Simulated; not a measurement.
# BaTiO3: rattled cells

The task, for BaTiO3: compute energies and forces of randomly disturbed cells.

Computed with an electronic-structure code (DFT PBE, scalar-relativistic, plane waves, PAW, unless a step's input says otherwise).

2 further runs of the same task are left out: 2 set aside as unsound or not needed. Runs told in other sessions of the task aren't counted.

### Step 1. The system as given

Symmetry: R3m, No. 160, trigonal system. The conventional cell has a = 5.726 Å, b = 5.726 Å, c = 7.069 Å, α = 90.00°, β = 90.00°, γ = 120.00°. Around Ba (site symmetry 3m) lie 12 O at 2.78 to 2.98 Å. Ti (site symmetry 3m) has 6 O at 1.87 to 2.21 Å in its first shell of neighbours. 

Structure file:

```xyz
5
Lattice="2.8631 1.6530 2.3563 -2.8631 1.6530 2.3563 0.0000 -3.3060 2.3563" Properties=species:S:1:pos:R:3 pbc="T T T"
Ba    0.0000    0.0000    0.0350
Ti    0.0000    0.0000    3.6701
O     0.0000   -1.6179    4.6055
O    -1.4011    0.8089    4.6055
O     1.4011    0.8089    4.6055
```

It is the result of an earlier relaxation at this level (volume 13.38 Å³/atom; gap on the mesh: 2.63 eV).

### Step 2. Setting up rattled cells

All atoms are moved at random with no net shift, in some cells together with a random strain.

### Step 3. rms move = 0.066 Å

input.yaml reads:

```yaml
crystal:
  lattice:
    - [2.8691221391, 1.6006267941, 2.371434942]
    - [-2.8423809533, 1.6407453087, 2.3107985329]
    - [0.0481142457, -3.2824056518, 2.3699026411]
  atoms:
    - { symbol: Ba, position: [-0.0038500892, 0.0002980249, 0.0041872981] }
    - { symbol: Ti, position: [0.5151890722, 0.5073273343, 0.5254935521] }
    - { symbol: O, position: [0.5095654811, 0.5057937511, 0.9719366332] }
    - { symbol: O, position: [0.4846770077, 0.9869038049, 0.4844198495] }
    - { symbol: O, position: [0.9731185282, 0.4783770848, 0.4926626673] }
basis:
  ecutwfc: 420
kpoints:
  mp_grid: { grid: [6, 6, 6] }
hamiltonian:
  xc: pbe
scf:
  occupations: { method: gaussian, width: 0.05 }
output:
  forces: true
  stress: true
  eigenvalues: true
```

Started as:

```console
$ dft run input.yaml --threads 1 --pin off --max-ram 2560MiB --backend cpu --events-out ev --progress --plain --runs-dir out
```

Log (excerpt; [...] marks lines left out):

```text
Warning: RAYON_NUM_THREADS=1 ignored (pool sized by the plan → 1); use --threads N
[...]
Pseudopotentials: kind: paw
Pseudopotential: Ba, paw, valence charge 10, recommended cutoff 420 eV (normal), Ba.paw
Pseudopotential: Ti, paw, valence charge 12, recommended cutoff 420 eV (normal), Ti.paw
Pseudopotential: O, paw, valence charge 6, recommended cutoff 420 eV (normal), O.paw
Functional definition: PBE
[...]
Crystal: 5 atoms, lattice volume = 65.817 Å³
Basis set: ecut = 420 eV, 1293 PW (Γ), exchange–correlation on 60×54×60 points (8 copies of the dense FFT grid, shifted against one another)
Bands: 25, of which v1, the nominal top of the filled ones, is band 20 counted from 1 (19 counted from 0)
Symmetry: 1 space group operations
Space group: P1 (ITA 1), of the structure as read, at distance tolerance 4.0e-5 Å
k-points: 112 of 216 (time reversal used)
[...]
SCF iter   1: F=—  HF=-10159.546436 eV  |F-HF|=—  |Δ(HF+E_count)|=         —  Δρ=1.41e-3  dr2=6.09e-4  ethr=1.77e-3  ⟨swp⟩=6.0  Hψ=14076  notcnv=0
[...]
SCF iter   6: F=-10159.547020 eV  HF=-10159.547020 eV  |F-HF|=1.86e-9  |Δ(HF+E_count)|=   2.52e-8  Δρ=3.22e-6  dr2=3.91e-9  ethr=2.50e-10  ⟨swp⟩=4.8  Hψ=10127  notcnv=0
[...]
SCF converged after 6 iterations
Free energy (F): -10159.547020 eV
[...]
E sigma→0 (E₀):  -10159.547020 eV
Fermi energy:    11.108016 eV
[...]
--- Forces (eV/Å), atoms counted from 1 ---
  atom   1  Ba     0.11277737    -0.00102677     0.12763753
  atom   2  Ti     0.03076623     0.36487027    -0.17614233
  atom   3  O     -0.24987378    -0.79594691    -0.17553064
  atom   4  O     -0.06107348    -0.05377953    -0.07068671
  atom   5  O      0.16740583     0.48587728     0.29470883
[...]
--- Stress (GPa, compression-positive) ---
        0.986877       2.629285      -0.893387
        2.629285       6.185009      -0.949979
       -0.893387      -0.949979       1.496069
  P = ⅓ Tr σ = 2.8893 GPa (28.893 kbar)
--- Band table (eV; the first three rows and the last of 112) ---
  k-point 0: bands = ["-46.2826", "-22.6194", "-22.5619", "-22.5049", "-14.8243", "-6.8356", "-6.2340", "-6.0862", "-0.0422", "-0.0029", "0.0326", "7.6565", "7.7213", "7.7670", "8.3728", "8.5191", "8.8935", "9.2551", "9.3911", "9.5261", "12.2653", "12.5883", "12.7399", "14.3968"]
[...]
```

Run time: 15 s. Hardware: 1 thread of Arm Neoverse V2, shared host; peak memory 0.41 GiB.

### Step 4. Point rms move = 0.200 Å

input.yaml reads:

```yaml
crystal:
  lattice:
    - [2.9875615482, 1.5316874019, 2.1626309604]
    - [-2.9508516555, 1.6959295635, 2.002806504]
    - [0.1605928307, -3.2687411305, 2.1115682051]
  atoms:
    - { symbol: Ba, position: [-0.0425829269, 0.0374440708, 0.0206928402] }
    - { symbol: Ti, position: [0.514903284, 0.488990295, 0.4925233972] }
    - { symbol: O, position: [0.489267281, 0.4648528528, 0.9956040003] }
    - { symbol: O, position: [0.5137929582, 0.9655326471, 0.4437534247] }
    - { symbol: O, position: [1.0033194036, 0.5218801342, 0.5261263377] }
basis:
  ecutwfc: 420
kpoints:
  mp_grid: { grid: [6, 6, 6] }
hamiltonian:
  xc: pbe
scf:
  occupations: { method: gaussian, width: 0.05 }
output:
  forces: true
  stress: true
  eigenvalues: true
```

Started as:

```console
$ dft run input.yaml --threads 1 --pin off --max-ram 2560MiB --backend cpu --events-out ev --progress --plain --runs-dir out
```

Log (excerpt; [...] marks lines left out):

```text
[...]
SCF converged after 6 iterations
Free energy (F): -10158.179411 eV
[...]
E sigma→0 (E₀):  -10158.179411 eV
Fermi energy:    12.155810 eV
[...]
--- Forces (eV/Å), atoms counted from 1 ---
  atom   1  Ba     1.60361262     1.20233576    -0.91116283
  atom   2  Ti    -0.69093974    -0.34413116     0.62765000
  atom   3  O      0.38218359     0.42367149    -0.12862860
  atom   4  O     -1.15011236    -0.92758682     1.19885399
  atom   5  O     -0.14474728    -0.35429448    -0.78672699
[...]
--- Stress (GPa, compression-positive) ---
        4.552188      10.409014      -8.023794
       10.409013      15.486038       1.454185
       -8.023794       1.454185      34.362499
  P = ⅓ Tr σ = 18.1336 GPa (181.336 kbar)
--- Band table (eV; the first three rows and the last of 112) ---
  k-point 0: bands = ["-45.2516", "-21.5780", "-21.5087", "-21.4641", "-13.3056", "-5.8554", "-5.2564", "-5.1714", "1.2026", "1.4226", "1.7836", "8.2921", "8.8139", "9.0416", "9.4848", "9.8344", "10.1883", "10.5623", "10.9365", "11.1879", "12.9653", "13.2987", "13.4130", "15.3689"]
[...]
```

It took 16 s on 1 thread of Arm Neoverse V2, shared host; peak memory 0.45 GiB.

### Step 5. Changing settings: eigensolver.kind davidson

input.yaml: that of step 4 with these lines changed.

```diff
@@ -19,5 +19,6 @@
   occupations: { method: gaussian, width: 0.05 }
+  eigensolver: { kind: davidson }
 output:
   forces: true
+  eigenvalues: true
   stress: true
-  eigenvalues: true
```

Started as:

```console
$ dft run input.yaml --threads 1 --pin off --max-ram 2560MiB --backend cpu --events-out ev --progress --plain --runs-dir out
```

Log (excerpt; [...] marks lines left out):

```text
Warning: RAYON_NUM_THREADS=1 ignored (pool sized by the plan → 1); use --threads N
[...]
Pseudopotentials: kind: paw
Pseudopotential: Ba, paw, valence charge 10, recommended cutoff 420 eV (normal), Ba.paw
Pseudopotential: Ti, paw, valence charge 12, recommended cutoff 420 eV (normal), Ti.paw
Pseudopotential: O, paw, valence charge 6, recommended cutoff 420 eV (normal), O.paw
Functional definition: PBE
[...]
Crystal: 5 atoms, lattice volume = 60.564 Å³
Basis set: ecut = 420 eV, 1195 PW (Γ), exchange–correlation on 54×54×54 points (8 copies of the dense FFT grid, shifted against one another)
Bands: 25, of which v1, the nominal top of the filled ones, is band 20 counted from 1 (19 counted from 0)
Symmetry: 1 space group operations
Space group: P1 (ITA 1), of the structure as read, at distance tolerance 3.9e-5 Å
k-points: 112 of 216 (time reversal used)
[...]
SCF iter   1: F=—  HF=-10158.176689 eV  |F-HF|=—  |Δ(HF+E_count)|=         —  Δρ=2.53e-3  dr2=1.87e-3  ethr=1.77e-3  ⟨swp⟩=7.7  Hψ=13486  notcnv=0
[...]
SCF iter   6: F=-10158.179411 eV  HF=-10158.179411 eV  |F-HF|=2.32e-8  |Δ(HF+E_count)|=   4.19e-8  Δρ=1.02e-5  dr2=4.99e-8  ethr=1.71e-9  ⟨swp⟩=4.0  Hψ=7688  notcnv=0
[...]
SCF converged after 6 iterations
Free energy (F): -10158.179411 eV
[...]
E sigma→0 (E₀):  -10158.179411 eV
Fermi energy:    12.155835 eV
[...]
--- Forces (eV/Å), atoms counted from 1 ---
  atom   1  Ba     1.60356933     1.20235065    -0.91119160
  atom   2  Ti    -0.69092755    -0.34414599     0.62770010
  atom   3  O      0.38217171     0.42369194    -0.12863695
  atom   4  O     -1.15008272    -0.92761969     1.19882256
  atom   5  O     -0.14475945    -0.35429670    -0.78673358
[...]
--- Stress (GPa, compression-positive) ---
        4.552670      10.408966      -8.023740
       10.408967      15.486548       1.454176
       -8.023741       1.454176      34.362720
  P = ⅓ Tr σ = 18.1340 GPa (181.340 kbar)
--- Band table (eV; the first three rows and the last of 112) ---
[... band rows left out ...]
[...]
```

It took 26 s on 1 thread of Arm Neoverse V2, shared host; peak memory 0.4 GiB.

| run | ending | energy change | pressure (GPa) | gap (eV) | force (eV/Å) | cycles | time |
| --- | --- | --- | --- | --- | --- | --- | --- |
| step 4 | converged | 0 | 18.1 | 1.62 | 2.20 | 6 | 16 s |
| variant | converged | 0.0 meV/atom | 18.1 | 1.62 | 2.20 | 6 | 26 s |

Energy and cycle count are those of the reference, so the change (solver) left the result and the number of cycles as they were. Cost: 26 s against 16 s.

### Step 6. rms move = 0.424 Å

input.yaml reads:

```yaml
crystal:
  lattice:
    - [2.8357894958, 1.6665382556, 2.3792623633]
    - [-2.8175641034, 1.7303297966, 2.3123661126]
    - [0.0643577913, -3.3533031623, 2.3152525451]
  atoms:
    - { symbol: Ba, position: [-0.0539800196, 0.0322752065, 0.0466250342] }
    - { symbol: Ti, position: [0.5610414341, 0.5799287763, 0.5452059055] }
    - { symbol: O, position: [0.6109905521, 0.4156511255, 0.9417933549] }
    - { symbol: O, position: [0.4929953375, 0.9641147594, 0.5359048999] }
    - { symbol: O, position: [0.8676526958, 0.4867301322, 0.4091708053] }
basis:
  ecutwfc: 420
kpoints:
  mp_grid: { grid: [6, 6, 6] }
hamiltonian:
  xc: pbe
scf:
  occupations: { method: gaussian, width: 0.05 }
output:
  forces: true
  stress: true
  eigenvalues: true
```

Started as:

```console
$ dft run input.yaml --threads 1 --pin off --max-ram 2560MiB --backend cpu --events-out ev --progress --plain --runs-dir out
```

Log (excerpt; [...] marks lines left out):

```text
Warning: RAYON_NUM_THREADS=1 ignored (pool sized by the plan → 1); use --threads N
[...]
Pseudopotentials: kind: paw
Pseudopotential: Ba, paw, valence charge 10, recommended cutoff 420 eV (normal), Ba.paw
Pseudopotential: Ti, paw, valence charge 12, recommended cutoff 420 eV (normal), Ti.paw
Pseudopotential: O, paw, valence charge 6, recommended cutoff 420 eV (normal), O.paw
Functional definition: PBE
[...]
Crystal: 5 atoms, lattice volume = 66.684 Å³
Basis set: ecut = 420 eV, 1309 PW (Γ), exchange–correlation on 60×54×60 points (8 copies of the dense FFT grid, shifted against one another)
Bands: 25, of which v1, the nominal top of the filled ones, is band 20 counted from 1 (19 counted from 0)
Symmetry: 1 space group operations
Space group: P1 (ITA 1), of the structure as read, at distance tolerance 4.1e-5 Å
k-points: 112 of 216 (time reversal used)
[...]
SCF iter   1: F=—  HF=-10151.531992 eV  |F-HF|=—  |Δ(HF+E_count)|=         —  Δρ=1.30e-2  dr2=6.99e-2  ethr=1.77e-3  ⟨swp⟩=6.6  Hψ=13751  notcnv=0
[...]
SCF iter   8: F=-10151.521523 eV  HF=-10151.521523 eV  |F-HF|=7.45e-9  |Δ(HF+E_count)|=   7.93e-8  Δρ=4.57e-6  dr2=1.40e-8  ethr=2.50e-10  ⟨swp⟩=6.4  Hψ=13899  notcnv=0
[...]
SCF converged after 8 iterations
Free energy (F): -10151.521523 eV
[...]
E sigma→0 (E₀):  -10151.521523 eV
Fermi energy:    12.078516 eV
[...]
--- Forces (eV/Å), atoms counted from 1 ---
  atom   1  Ba     4.92393213     0.87398129    -0.20820778
  atom   2  Ti    -9.92873938   -16.77258589   -12.47597665
  atom   3  O     -4.89474330    -1.91349709     0.40084606
  atom   4  O     -8.83217240     4.54575703     4.20722906
  atom   5  O     18.73168441    13.26630693     8.07613309
[...]
--- Stress (GPa, compression-positive) ---
      105.629195      18.519966      -8.108994
       18.519963      56.265455       3.124945
       -8.108996       3.124945      41.501962
  P = ⅓ Tr σ = 67.7989 GPa (677.989 kbar)
--- Band table (eV; the first three rows and the last of 112) ---
[... band rows left out ...]
[...]
```

Wall time 18 s (1 thread of Arm Neoverse V2, shared host); peak memory 0.41 GiB.

[end of part 1 of 2]
